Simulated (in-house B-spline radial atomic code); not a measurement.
# Es⁵⁶⁺: excited configurations

Aim: the energies of several excited configurations of Es⁵⁶⁺ above a reference configuration, each from its own self-consistent run.

Program: in-house B-spline radial atomic code version 1. Level of theory: Dirac-Hartree-Fock, average of configuration, Fermi nucleus, basis-set limit. These are calculated values, not measurements, unless marked.

## Step 1: What is computed

| Quantity | Value |
| --- | --- |
| element | einsteinium (Z = 99) |
| charge | +56 |
| electrons | 43 |
| configuration | [Kr] 4d7 |
| Hamiltonian | Dirac-Coulomb |
| nucleus | Fermi, rms radius 5.850 fm |

The outer shells:

[Kr] 4d7
```
[Kr] core
4d [↑↓][↑↓][↑ ][↑ ][↑ ]
```

The boxes draw the filling by Hund's rule, which heavy ions in jj coupling don't follow; these runs average over all states of the configuration.

Settings, as recorded:

```ini
Z = 99
electrons = 43.0
configuration = [Kr] 4d7
hamiltonian = dirac
method = hf
spin_polarised = False
nucleus = fermi
rms_radius = 5.850476623640732
mass_number = 252
atomic_mass = 252.082979173
speed_of_light = 137.035999084
```

This reference run was done before. Its total energy is -31590.612584 hartree, and its levels are (the highest eight at most):

```csv
orbital,occupation,energy (eV),<r> (bohr)
3p3/2,4,-8242.61,0.1407
3d3/2,4,-7617.11,0.1210
3d5/2,6,-7357.04,0.1264
4s1/2,2,-4536.33,0.2658
4p1/2,2,-4343.22,0.2611
4p3/2,4,-3906.75,0.2896
4d3/2,2.8,-3622.24,0.2772
4d5/2,4.2,-3538.04,0.2850
```

## Step 2: Configuration [Ar] 3d9 4s2 4p6 4d7 6p1

The settings differ from step 1 so:

```diff
@@ -2,3 +2,3 @@
 electrons = 43.0
-configuration = [Kr] 4d7
+configuration = [Ar] 3d9 4s2 4p6 4d7 6p1
 hamiltonian = dirac
```

The program writes no log. Results of the run, from its result record (rounded, main fields):

```text
{
  "status": "converged",
  "iterations": 8,
  "energy [hartree]": {"total": -31373.4759967, "kinetic": 40749.6315296, "nuclear": -77724.4666314, "coulomb": 5996.28487635, "exact_exchange": -394.925771167},
  "breit [hartree]": {"gaunt": 53.14306, "retardation": -5.450759, "frequency_dependence": -1.445187},
  "qed [hartree]": {"self_energy": 47.0006, "uehling": -13.2104, "wichmann_kroll": 0.7599583},
  "recoil [hartree]": 0.03937777,
  "total_with_corrections [hartree]": -31292.6393418,
  "orbitals [hartree, bohr; first row names the columns]": [
    ["name", "occ", "eps", "<r>"],
    ["1s1/2", 2.0, -5242.5781, 0.012201],
    ["2s1/2", 2.0, -1109.3122, 0.050262],
    ["2p1/2", 2.0, -1075.6404, 0.04028],
    ["2p3/2", 4.0, -871.30767, 0.051437],
    ["3s1/2", 2.0, -371.92929, 0.1298],
    ["3p1/2", 2.0, -356.89755, 0.12132],
    ["3p3/2", 4.0, -307.01101, 0.14016],
    ["3d3/2", 3.6, -284.69012, 0.12017],
    ["3d5/2", 5.4, -275.02849, 0.12559],
    ["4s1/2", 2.0, -169.06563, 0.26411],
    ["4p1/2", 2.0, -162.03108, 0.25917],
    ["4p3/2", 4.0, -145.71071, 0.28733],
    ["4d3/2", 2.8, -135.38074, 0.27471],
    ["4d5/2", 4.2, -132.21563, 0.28242],
    ["6p1/2", 0.33333, -59.053896, 0.7106],
    ["6p3/2", 0.66667, -55.494513, 0.75718]
  ],
  "sum_r [bohr^k]": {"-1": 785.3647, "1": 7.477814, "2": 2.274091},
  "energy_minus_base [hartree]": 217.136587,
  "energy_minus_base_with_corrections [hartree]": 216.82418
}
```

Run time: 1 s. Hardware: 1 thread, shared host.

energy_minus_base is the energy less that of the reference run.

## Step 3: [Ar] 3d10 4s2 4p5 4d7 8p1

The settings differ from step 2 so:

```diff
@@ -2,3 +2,3 @@
 electrons = 43.0
-configuration = [Ar] 3d9 4s2 4p6 4d7 6p1
+configuration = [Ar] 3d10 4s2 4p5 4d7 8p1
 hamiltonian = dirac
```

From the record:

```text
{
  "status": "converged",
  "iterations": 8,
  "energy [hartree]": {"total": -31471.6738904, "kinetic": 40820.1624345, "nuclear": -77952.4173397, "coulomb": 6060.95303375, "exact_exchange": -400.372018914},
  "breit [hartree]": {"gaunt": 53.27169, "retardation": -5.457884, "frequency_dependence": -1.43202},
  "qed [hartree]": {"self_energy": 46.94203, "uehling": -13.1996, "wichmann_kroll": 0.7592445},
  "recoil [hartree]": 0.03936399,
  "total_with_corrections [hartree]": -31390.7510694,
  "orbitals [hartree, bohr; first row names the columns]": [
    ["name", "occ", "eps", "<r>"],
    ["1s1/2", 2.0, -5239.9978, 0.012201],
    ["2s1/2", 2.0, -1106.4259, 0.050272],
    ["2p1/2", 2.0, -1072.7549, 0.040291],
    ["2p3/2", 4.0, -868.44796, 0.051464],
    ["3s1/2", 2.0, -370.34187, 0.1301],
    ["3p1/2", 2.0, -355.21431, 0.12174],
    ["3p3/2", 4.0, -305.62846, 0.14074],
    ["3d3/2", 4.0, -282.75738, 0.12082],
    ["3d5/2", 6.0, -273.17725, 0.12629],
    ["4s1/2", 2.0, -168.64362, 0.26505],
    ["4p1/2", 1.6667, -161.77741, 0.26013],
    ["4p3/2", 3.3333, -145.62983, 0.2883],
    ["4d3/2", 2.8, -135.15202, 0.27594],
    ["4d5/2", 4.2, -132.02976, 0.28359],
    ["8p1/2", 0.33333, -30.828714, 1.3717],
    ["8p3/2", 0.66667, -29.473125, 1.4356]
  ],
  "sum_r [bohr^k]": {"-1": 787.667, "1": 8.021755, "2": 3.834561},
  "energy_minus_base [hartree]": 118.938694,
  "energy_minus_base_with_corrections [hartree]": 118.712453
}
```

Run time: 1.1 s. Hardware: 1 thread, shared host.

## Step 4: Configuration [Ar] 3d10 4s2 4p5 4d7 5d1

The settings differ from step 3 so:

```diff
@@ -2,3 +2,3 @@
 electrons = 43.0
-configuration = [Ar] 3d10 4s2 4p5 4d7 8p1
+configuration = [Ar] 3d10 4s2 4p5 4d7 5d1
 hamiltonian = dirac
```

From the record:

```text
{
  "status": "converged",
  "iterations": 8,
  "energy [hartree]": {"total": -31519.7622932, "kinetic": 40867.3995802, "nuclear": -78106.6369652, "coulomb": 6120.43462927, "exact_exchange": -400.959537456},
  "breit [hartree]": {"gaunt": 53.30707, "retardation": -5.46534, "frequency_dependence": -1.430855},
  "qed [hartree]": {"self_energy": 46.93721, "uehling": -13.19842, "wichmann_kroll": 0.7591704},
  "recoil [hartree]": 0.03938825,
  "total_with_corrections [hartree]": -31438.8140671,
  "orbitals [hartree, bohr; first row names the columns]": [
    ["name", "occ", "eps", "<r>"],
    ["1s1/2", 2.0, -5238.4139, 0.012201],
    ["2s1/2", 2.0, -1104.845, 0.050274],
    ["2p1/2", 2.0, -1071.166, 0.040292],
    ["2p3/2", 4.0, -866.8702, 0.051467],
    ["3s1/2", 2.0, -368.89943, 0.13014],
    ["3p1/2", 2.0, -353.75729, 0.12178],
    ["3p3/2", 4.0, -304.20382, 0.1408],
    ["3d3/2", 4.0, -281.3031, 0.12087],
    ["3d5/2", 6.0, -271.73229, 0.12634],
    ["4s1/2", 2.0, -167.39984, 0.26527],
    ["4p1/2", 1.6667, -160.52904, 0.26036],
    ["4p3/2", 3.3333, -144.41653, 0.28865],
    ["4d3/2", 2.8, -133.93409, 0.27626],
    ["4d5/2", 4.2, -130.8216, 0.28395],
    ["5d3/2", 0.4, -78.820713, 0.49533],
    ["5d5/2", 0.6, -77.484757, 0.50476]
  ],
  "sum_r [bohr^k]": {"-1": 789.2248, "1": 7.113687, "2": 1.888141},
  "energy_minus_base [hartree]": 70.8502909,
  "energy_minus_base_with_corrections [hartree]": 70.6494549
}
```

It took 1.1 s on 1 thread, shared host.

## Step 5: Run with [Ar] 3d10 4s2 4p5 4d7 5s1

The settings differ from step 4 so:

```diff
@@ -2,3 +2,3 @@
 electrons = 43.0
-configuration = [Ar] 3d10 4s2 4p5 4d7 5d1
+configuration = [Ar] 3d10 4s2 4p5 4d7 5s1
 hamiltonian = dirac
```

From the record:

```text
{
  "status": "converged",
  "iterations": 8,
  "energy [hartree]": {"total": -31535.3807451, "kinetic": 40906.6475825, "nuclear": -78166.8658954, "coulomb": 6126.14765498, "exact_exchange": -401.310087217},
  "breit [hartree]": {"gaunt": 53.35195, "retardation": -5.468319, "frequency_dependence": -1.428989},
  "qed [hartree]": {"self_energy": 47.03402, "uehling": -13.22707, "wichmann_kroll": 0.7607021},
  "recoil [hartree]": 0.03945138,
  "total_with_corrections [hartree]": -31454.3190042,
  "orbitals [hartree, bohr; first row names the columns]": [
    ["name", "occ", "eps", "<r>"],
    ["1s1/2", 2.0, -5238.1448, 0.012201],
    ["2s1/2", 2.0, -1104.7413, 0.050273],
    ["2p1/2", 2.0, -1071.0125, 0.040294],
    ["2p3/2", 4.0, -866.73854, 0.051468],
    ["3s1/2", 2.0, -368.81049, 0.13011],
    ["3p1/2", 2.0, -353.63573, 0.12177],
    ["3p3/2", 4.0, -304.08002, 0.14079],
    ["3d3/2", 4.0, -281.17513, 0.12087],
    ["3d5/2", 6.0, -271.60365, 0.12634],
    ["4s1/2", 2.0, -167.33992, 0.26523],
    ["4p1/2", 1.6667, -160.41342, 0.2604],
    ["4p3/2", 3.3333, -144.31002, 0.28877],
    ["4d3/2", 2.8, -133.80152, 0.2764],
    ["4d5/2", 4.2, -130.69127, 0.2841],
    ["5s1/2", 1.0, -93.640434, 0.46015]
  ],
  "sum_r [bohr^k]": {"-1": 789.8338, "1": 7.074184, "2": 1.842288},
  "energy_minus_base [hartree]": 55.231839,
  "energy_minus_base_with_corrections [hartree]": 55.1445178
}
```

Run time: 0.94 s. Hardware: 1 thread, shared host.

## Step 6: Configuration [Ar] 3d10 4s2 4p5 4d7 6s1

The settings differ from step 5 so:

```diff
@@ -2,3 +2,3 @@
 electrons = 43.0
-configuration = [Ar] 3d10 4s2 4p5 4d7 5s1
+configuration = [Ar] 3d10 4s2 4p5 4d7 6s1
 hamiltonian = dirac
```

From the record:

```text
{
  "status": "converged",
  "iterations": 8,
  "energy [hartree]": {"total": -31502.3985153, "kinetic": 40861.7847505, "nuclear": -78057.6172593, "coulomb": 6094.12254344, "exact_exchange": -400.688549999},
  "breit [hartree]": {"gaunt": 53.30094, "retardation": -5.461454, "frequency_dependence": -1.429985},
  "qed [hartree]": {"self_energy": 46.98828, "uehling": -13.21368, "wichmann_kroll": 0.7599871},
  "recoil [hartree]": 0.03942962,
  "total_with_corrections [hartree]": -31421.4149914,
  "orbitals [hartree, bohr; first row names the columns]": [
    ["name", "occ", "eps", "<r>"],
    ["1s1/2", 2.0, -5239.0911, 0.012201],
    ["2s1/2", 2.0, -1105.5882, 0.050272],
    ["2p1/2", 2.0, -1071.8906, 0.040292],
    ["2p3/2", 4.0, -867.59685, 0.051465],
    ["3s1/2", 2.0, -369.56249, 0.13011],
    ["3p1/2", 2.0, -354.41348, 0.12176],
    ["3p3/2", 4.0, -304.83956, 0.14076],
    ["3d3/2", 4.0, -281.95599, 0.12084],
    ["3d5/2", 6.0, -272.37925, 0.12631],
    ["4s1/2", 2.0, -167.94525, 0.26509],
    ["4p1/2", 1.6667, -161.05737, 0.26023],
    ["4p3/2", 3.3333, -144.92551, 0.28844],
    ["4d3/2", 2.8, -134.43825, 0.27609],
    ["4d5/2", 4.2, -131.32024, 0.28376],
    ["6s1/2", 1.0, -60.651037, 0.70791]
  ],
  "sum_r [bohr^k]": {"-1": 788.73, "1": 7.317528, "2": 2.161773},
  "energy_minus_base [hartree]": 88.2140688,
  "energy_minus_base_with_corrections [hartree]": 88.0485306
}
```

Run time: 0.95 s. Hardware: 1 thread, shared host.

## Step 7: Energies above the reference

| net move | configuration | energy above the reference (eV) | with Breit, QED, recoil (eV) | largest <r> (bohr) |
| --- | --- | --- | --- | --- |
| 4p → 5s | [Ar] 3d10 4s2 4p5 4d7 5s1 | 1502.93 | 1500.56 | 0.460 |
| 4p → 5d | [Ar] 3d10 4s2 4p5 4d7 5d1 | 1927.93 | 1922.47 | 0.505 |
| 4p → 6s | [Ar] 3d10 4s2 4p5 4d7 6s1 | 2400.43 | 2395.92 | 0.708 |
| 4p → 8p | [Ar] 3d10 4s2 4p5 4d7 8p1 | 3236.49 | 3230.33 | 1.44 |
| 3d → 6p | [Ar] 3d9 4s2 4p6 4d7 6p1 | 5908.59 | 5900.09 | 0.757 |

Quantum defects of the promoted electron, δ = n − ζ/√(−2ε) with ζ = 57 and ε its orbital energy in hartree:

| promotion | δ |
| --- | --- |
| 4p → 5s | 0.835 |
| 4p → 5d | 0.437 |
| 4p → 6s | 0.825 |
| 4p → 8p | 0.632 |
| 3d → 6p | 0.646 |

The lowest of them is 4p → 5s at 1502.93 eV and the highest 3d → 6p at 5908.59 eV. Koopmans' estimate of the ionisation threshold is 3538.04 eV; 1 configuration exceeds it by over 2 % and could autoionise. Of those tabulated, the defect is largest for 5s (0.83) and least for 5d (0.44); at this charge much of the defect is relativistic. Two partly filled shells share a symmetry and can mix in the average, which may lower the energy, for: 4p → 5d; 4p → 8p; 3d → 6p. These are averages over configurations, without correlation, not spectroscopic levels.
